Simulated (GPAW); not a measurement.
Runs of GPAW 26.7.0 on CsH. It takes space group Pm-3m (No. 221, cubic). Conventional cell: a = 3.818 Å, b = 3.818 Å, c = 3.818 Å, α = 90.00°, β = 90.00°, γ = 90.00°. Cs (site symmetry m-3m) is surrounded by 8 H at 3.31 Å. Around H (site symmetry m-3m) lie 8 Cs at 3.31 Å. The cell comes from a database or a generator and needn't be the stable form of this composition.

```csv
task,level,cell,k mesh,cutoff (eV),smearing,maxiter,convergence,displacement,relaxed first,k mesh for the Wannier functions,other keys,gap on the mesh (eV),pressure (GPa)
Born charges,BEEF-vdW,atoms relaxed,4 × 4 × 4,510,fermi-dirac 0.01 eV,150,density=1e-06 eigenstates=1e-09,0.02,ions,-,-,(a),-
electron localisation function,PBE,as given,7 × 7 × 7,600,fermi-dirac 0.05 eV,150,-,-,-,-,-,3.06,0.4
Born charges,vdW-DF-cx,atoms relaxed,4 × 4 × 4,510,fermi-dirac 0.005 eV,50,density=1e-06 eigenstates=1e-09,0.01,ions,-,"several, not listed",2.67,-
Wannier functions,PBE,as given,7 × 7 × 7,600,fermi-dirac 0.05 eV,150,-,-,-,5 × 5 × 5,-,3.06,0.4
```

Alike in all rows: potentials or basis GPAW PAW data sets (gpaw-data 1.2.1), pw; no spin polarisation.

Task: Estimate the missing entries.

Result: (a) 3.02.

Caveats: spin-orbit coupling is left out, which moves the levels of the heavy elements; the cutoff is short for stress and forces, so pressures can be off by a GPa or more (some runs); the LO-TO splitting is left out (some runs); the PAW data sets were made with another functional, which shifts forces and pressure a little (some runs); an odd mesh through Γ misses points on the zone boundary, where band edges often lie (some runs).

A k mesh can miss the band edges, and the runs leave out spin-orbit coupling on Cs.

Run times: 4 timed runs behind this (inputs of 2 atoms) took 8 s to 1.7 min of wall time each, on one thread of AMD EPYC 7B13 (Zen 3). The hosts were shared with other jobs, which can slow a run.
